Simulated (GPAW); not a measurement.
# InSb3 (Fm-3m) in GPAW: equation of state

Aim: energy against volume of InSb3 in PBEsol, for its equilibrium volume and stiffness.

All numbers are computed with GPAW 26.7.0; they aren't measurements. Logs are shortened: lines on timing, memory, paths and dates and some standing lists are left out, and cuts for length are marked. The log counts tension as positive stress, the text compression.

## (1) The crystal as given

Symmetry: Fm-3m, No. 225, cubic system. The conventional cell has a = 7.589 Å, b = 7.589 Å, c = 7.589 Å, α = 90.00°, β = 90.00°, γ = 90.00°. Sb (site symmetry m-3m) is surrounded by 8 Sb at 3.29 Å. Sb (site symmetry -43m) has 4 In at 3.29 Å and 4 Sb at 3.29 Å as nearest neighbours. In (site symmetry m-3m) is surrounded by 8 Sb at 3.29 Å.

The cell comes from a database or a generator and needn't be the stable form of this composition.

## (2) Equation of state, PBEsol

Input file run.py:

```python
from ase import Atoms
from ase.eos import EquationOfState
from ase.io import Trajectory
from ase.units import GPa
from gpaw import GPAW, PW, setup_paths

setup_paths.insert(0, '.')

atoms = Atoms(['Sb', 'Sb', 'Sb', 'In'],
              cell=[[0.0, 3.794555, 3.794555],
                    [3.794555, 0.0, 3.794555],
                    [3.794555, 3.794555, 0.0]],
              scaled_positions=[[0.5, 0.5, 0.5],
                                [0.75, 0.75, 0.75],
                                [0.25, 0.25, 0.25],
                                [0.0, 0.0, 0.0]],
              pbc=True)

traj = Trajectory('eos.traj', 'w')
volumes, energies = [], []
for x in [0.94, 0.96, 0.98, 1.0, 1.02, 1.04, 1.06]:
    a = atoms.copy()
    a.set_cell(atoms.cell * x**(1 / 3), scale_atoms=True)
    calc = GPAW(mode=PW(600),
                xc='PBEsol',
                kpts={'size': (6, 6, 6), 'gamma': True},
                occupations={'name': 'fermi-dirac', 'width': 0.05},
                nbands=45,
                convergence={'density': 1e-05, 'energy': 1e-05},
                maxiter=150,
                txt=f'eos-{x:.2f}.txt')
    a.calc = calc
    energies.append(a.get_potential_energy(force_consistent=True))
    volumes.append(a.get_volume())
    p = -a.get_stress()[:3].mean() / GPa
    calc.write(f'eos-{x:.2f}.gpw')
    traj.write(a)
    print(f'{x:.2f} {volumes[-1]:10.4f} A^3 {energies[-1]:14.6f} eV {p:9.3f} GPa', flush=True)

v0, e0, B = EquationOfState(volumes, energies, eos='birchmurnaghan').fit()
print(f'V0 = {v0:.4f} A^3, E0 = {e0:.6f} eV, B0 = {B / GPa:.2f} GPa')
```

Potentials or basis: PAW data sets generated in the run's folder for this functional, pw.

Started as:

```
$ gpaw-setup -f PBEsol In Sb
$ OMP_NUM_THREADS=1 python run.py
```

Output:

```text
__  _  _
 | _ |_)|_||  |
 |__||  | ||/\| - 26.7.0

Input parameters:
  mode=PW(ecut=600.0),
  convergence={'density': 1e-05, 'energy': 1e-05},
  kpts=MonkhorstPack(size=(6, 6, 6), gamma=True),
  maxiter=150,
  nbands=45,
  occupations=Occupations(name='fermi-dirac', width=0.05),
  xc=XC(name='PBEsol')

Diagonalizing LCAO Hamiltonian
Converting LCAO to pw mode

                         Sb

                   Sb

             Sb

       In

Atoms  # Å, Bohr magnetons
|   | symbol |        x |        y |        z |    initial magnetic moments |
|---|--------|----------|----------|----------|-----------------------------|
| 0 |     Sb | 3.717093 | 3.717093 | 3.717093 | ( 0.0000,  0.0000,  0.0000) |
| 1 |     Sb | 5.575640 | 5.575640 | 5.575640 | ( 0.0000,  0.0000,  0.0000) |
| 2 |     Sb | 1.858547 | 1.858547 | 1.858547 | ( 0.0000,  0.0000,  0.0000) |
| 3 |     In | 0.000000 | 0.000000 | 0.000000 | ( 0.0000,  0.0000,  0.0000) |

Unit cell  # Å
| periodic |        x |        y |        z |  lengths |    angles |
|----------|----------|----------|----------|----------|-----------|
|      yes | 0.000000 | 3.717093 | 3.717093 | 5.256764 | 60.000000 |
|      yes | 3.717093 | 0.000000 | 3.717093 | 5.256764 | 60.000000 |
|      yes | 3.717093 | 3.717093 | 0.000000 | 5.256764 | 60.000000 |

Number of symmetries: 48
Symmetry operations  # r_c * U_cc + t_c -> r_c
|    | kind |            matrix            |
|----|------|------------------------------|
|  0 |  σ   |  1, 0, 0,  1, 0,-1,  1,-1, 0 |
|  1 |  C2  |  1, 0, 0,  1,-1, 0,  1, 0,-1 |
|  2 |  E   |  1, 0, 0,  0, 1, 0,  0, 0, 1 |
|  3 |  σ   |  1, 0, 0,  0, 0, 1,  0, 1, 0 |
|  4 |  C4  |  1, 0,-1,  1, 0, 0,  1,-1, 0 |
|  5 |  S6  |  1, 0,-1,  1,-1, 0,  1, 0, 0 |
|  6 |  σ   |  1, 0,-1,  0, 1,-1,  0, 0,-1 |
|  7 |  C3  |  1, 0,-1,  0, 0,-1,  0, 1,-1 |
|  8 |  S6  |  1,-1, 0,  1, 0, 0,  1, 0,-1 |
|  9 |  C4  |  1,-1, 0,  1, 0,-1,  1, 0, 0 |
| 10 |  C3  |  1,-1, 0,  0,-1, 1,  0,-1, 0 |
| 11 |  σ   |  1,-1, 0,  0,-1, 0,  0,-1, 1 |
| 12 |  σ   |  0, 1, 0,  1, 0, 0,  0, 0, 1 |
| 13 |  C4  |  0, 1, 0,  0, 1,-1, -1, 1, 0 |
| 14 |  C3  |  0, 1, 0,  0, 0, 1,  1, 0, 0 |
| 15 |  S6  |  0, 1, 0, -1, 1, 0,  0, 1,-1 |
| 16 |  C2  |  0, 1,-1,  1, 0,-1,  0, 0,-1 |
| 17 |  σ   |  0, 1,-1,  0, 1, 0, -1, 1, 0 |
| 18 |  S4  |  0, 1,-1,  0, 0,-1,  1, 0,-1 |
| 19 |  C4  |  0, 1,-1, -1, 1, 0,  0, 1, 0 |
| 20 |  C3  |  0, 0, 1,  1, 0, 0,  0, 1, 0 |
| 21 |  σ   |  0, 0, 1,  0, 1, 0,  1, 0, 0 |
| 22 |  S6  |  0, 0, 1,  0,-1, 1, -1, 0, 1 |
| 23 |  C4  |  0, 0, 1, -1, 0, 1,  0,-1, 1 |
| 24 |  S4  |  0, 0,-1,  1, 0,-1,  0, 1,-1 |
| 25 |  C3  |  0, 0,-1,  0, 1,-1,  1, 0,-1 |
| 26 |  C2  |  0, 0,-1,  0,-1, 0, -1, 0, 0 |
| 27 |  S6  |  0, 0,-1, -1, 0, 0,  0,-1, 0 |
| 28 |  S4  |  0,-1, 1,  1,-1, 0,  0,-1, 0 |
| 29 |  C4  |  0,-1, 1,  0, 0, 1, -1, 0, 1 |
| 30 |  C2  |  0,-1, 1,  0,-1, 0,  1,-1, 0 |
| 31 |  σ   |  0,-1, 1, -1, 0, 1,  0, 0, 1 |
| 32 |  C3  |  0,-1, 0,  1,-1, 0,  0,-1, 1 |
| 33 |  S6  |  0,-1, 0,  0, 0,-1, -1, 0, 0 |
| 34 |  S4  |  0,-1, 0,  0,-1, 1,  1,-1, 0 |
| 35 |  C2  |  0,-1, 0, -1, 0, 0,  0, 0,-1 |
| 36 |  C2  | -1, 1, 0,  0, 1, 0,  0, 1,-1 |
| 37 |  S6  | -1, 1, 0,  0, 1,-1,  0, 1, 0 |
| 38 |  S4  | -1, 1, 0, -1, 0, 1, -1, 0, 0 |
| 39 |  C3  | -1, 1, 0, -1, 0, 0, -1, 0, 1 |
| 40 |  S6  | -1, 0, 1,  0, 0, 1,  0,-1, 1 |
| 41 |  C2  | -1, 0, 1,  0,-1, 1,  0, 0, 1 |
| 42 |  C3  | -1, 0, 1, -1, 1, 0, -1, 0, 0 |
| 43 |  S4  | -1, 0, 1, -1, 0, 0, -1, 1, 0 |
| 44 |  C2  | -1, 0, 0,  0, 0,-1,  0,-1, 0 |
| 45 |  i   | -1, 0, 0,  0,-1, 0,  0, 0,-1 |
| 46 |  σ   | -1, 0, 0, -1, 1, 0, -1, 0, 1 |
| 47 |  C2  | -1, 0, 0, -1, 0, 1, -1, 1, 0 |

BZ-sampling:
  Number of BZ points: 216
  Number of IBZ points: 16

  Monkhorst-Pack size: [6, 6, 6]
  Monkhorst-Pack shift: [0.08333333333333333, 0.08333333333333333, 0.08333333333333333]

K-points  # in reciprocal-cell coordinates
|     |                                coordinates |     weight |
|-----|--------------------------------------------|------------|
|   0 | (  0.00000000,   0.00000000,   0.00000000) | 0.00462963 |
|   1 | (  0.16666667,   0.16666667,   0.00000000) | 0.02777778 |
|   2 | (  0.16666667,   0.16666667,   0.16666667) | 0.03703704 |
|   3 | (  0.33333333,   0.16666667,   0.16666667) | 0.05555556 |
|   4 | (  0.33333333,   0.33333333,  -0.33333333) | 0.05555556 |
|   5 | (  0.33333333,   0.33333333,   0.00000000) | 0.02777778 |
|   6 | (  0.33333333,   0.33333333,   0.16666667) | 0.11111111 |
|   7 | (  0.33333333,   0.33333333,   0.33333333) | 0.03703704 |
|   8 | (  0.50000000,   0.33333333,  -0.33333333) | 0.11111111 |
|   9 | (  0.50000000,   0.33333333,  -0.16666667) | 0.05555556 |
| ... |                                            |            |
|  15 | (  0.50000000,   0.50000000,   0.50000000) | 0.01851852 |

Plane wave coefficients: 3479
Cutoff: 600.0 eV

Spin-components: 1 (collinear spins)
Bands:           45
Projectors:      24
Spin-degeneracy: 2
Datatype:        complex128

Parallelization:
  kpt:    1
  domain: 1
  band:   1

Density:
  Valence electrons: 58.0
  Components: 1
  Grid points: [30 30 30]
  Charge: 0.0  # |e|

Potential:
  Grid points: [30 30 30]

species:
  Sb:
    name:    Antimony
    Z:       51.0
    valence: 15
    core:    36
    charge:  0.0  # [|e|]
    compensation charges:
      type: gauss
      rc: 0.36  # [Å]
      lmax: 2
    cutoffs:
      filter: 2.23  # [Å]
      core: 2.23  # [Å]
    projectors
    | kind |    occ | energy [eV] | rcut [Å] |
    |------|--------|-------------|----------|
    |   5s |  2.000 |     -12.861 |    1.154 |
    |   5p |  3.000 |      -4.846 |    1.233 |
    |   4d | 10.000 |     -33.456 |    1.196 |
    |    s |        |      14.351 |    1.154 |
    |    p |        |      22.365 |    1.233 |
    |    d |        |      -6.245 |    1.196 |

    Using partial waves for Sb as LCAO basis

  In:
    name:    Indium
    Z:       49.0
    valence: 13
    core:    36
    charge:  0.0  # [|e|]
    compensation charges:
      type: gauss
      rc: 0.36  # [Å]
      lmax: 2
    cutoffs:
      filter: 2.09  # [Å]
      core: 2.48  # [Å]
    projectors
    | kind |    occ | energy [eV] | rcut [Å] |
    |------|--------|-------------|----------|
    |   5s |  2.000 |      -8.248 |    1.185 |
    |   5p |  1.000 |      -2.521 |    1.244 |
    |   4d | 10.000 |     -18.596 |    1.148 |
    |    s |        |      18.964 |    1.185 |
    |    p |        |      24.691 |    1.244 |
    |    d |        |       8.615 |    1.148 |

    Using partial waves for In as LCAO basis

Reference energy: -688516.959609  # eV

eigensolver:
  PPCG
  Converge bands: occupied
  niter=2

density mixing:
  MSR1-Mixer
  Pratt-step length: 0.05
  Maximum mixing coefficient: 0.75
  Old densities: 10
  SVD Regularization: 0.005
  Good broyden scale: 1.0
  Trust region scale: 1.0
  Backstep threshold: 4.0
  History deletion threshold: 6.0
  Fourier metric: weight=20.0, sigma=0.015

occupation numbers:
  Fermi-Dirac:
    width: 0.0500  # eV

poisson solver:
  ecut: 4800.0  # eV

xc functional:
  name: PBEsol with 2 nearest neighbor stencil

convergence criteria:
[... 6 lines left out ...]
|iter     | |      energy | eigst |  dens |
|---------|-|-------------|-------|-------|
|iter:   1| |  -16.999378 | +0.65 |       |
|iter:   2| |  -17.184746 | -1.14 | -1.76 |
|iter:   3| |  -17.148555 | -2.23 | -1.77 |
|iter:   4| |  -17.131769 | -3.31 | -2.08 |
|iter:   5| |  -17.130065 | -4.45 | -2.32 |
|iter:   6| |  -17.129131 | -4.77 | -2.55 |
|iter:   7| |  -17.129135 | -5.93 | -3.41 |
|iter:   8| |  -17.129136c| -6.89 | -4.12 |
|iter:   9| |  -17.129137c| -7.49c| -4.54 |
|iter:  10| |  -17.129137c| -7.95c| -5.09c|

Converged in 10 steps
Energy contributions relative to reference atoms: (reference = -688516.959609)

Energy contributions:
  Kinetic:          10.170116
  Coulomb:          -9.632275
  Zero:              0.634901
  External:          0.000000
  Xc:              -18.288155
  Entropy:          -0.027450
  Spinorbit:         0.000000
  ----------------------------
  Free energy:     -17.142862
  Extrapolated:    -17.129137

dipole moment: (-25.134215, -25.134215, -25.134215)  # |e|*Ang

Fermi level: 8.284
Eigenvalues  # (at kpt = [0.000, 0.000, 0.000])
| band index |      eig [eV] | occ [0-2] |
|------------|---------------|-----------|
|          0 |       -21.129 |     2.000 |
|        ... |               |           |
|         25 |         5.525 |     2.000 |
|         26 |         5.608 |     2.000 |
|         27 |         5.608 |     2.000 |
|         28 |         5.608 |     2.000 |
|         29 |         6.026 |     2.000 |
|         30 |         7.339 |     2.000 |
[... 8 lines left out ...]
|         39 |        20.350 |     0.000 |
|         40 |        20.379 |     0.000 |
|        ... |               |           |
|         44 |        21.965 |     0.000 |

No gap
No difference between direct/indirect transitions

Stress tensor  # eV/Ang^3
|         x |         y |         z |
|-----------|-----------|-----------|
|  0.001125 |  0.000000 | -0.000000 |
|  0.000000 |  0.001125 | -0.000000 |
| -0.000000 | -0.000000 |  0.001125 |

# Writing to eos-0.94.gpw (mode='')
```

It took 5 min on 1 thread of Arm Neoverse V2, shared host; peak memory 0.45 GiB.

Results:

```yaml
Equilibrium_volume: "25.61 Å³/atom (rough: see the caveat)"
Bulk_modulus: 62 GPa (rough)
```

Energy against volume, from the lowest point:
```tsv
volume (Å³/atom)	energy (meV/atom)
25.679	0.00
26.226	2.61
26.772	9.18
27.318	19.11
27.865	32.01
28.411	47.56
28.957	65.42
```

Caveat: the minimum lies near or beyond the end of the volumes run. The run has no spin-orbit coupling, so splittings on Sb are missing.
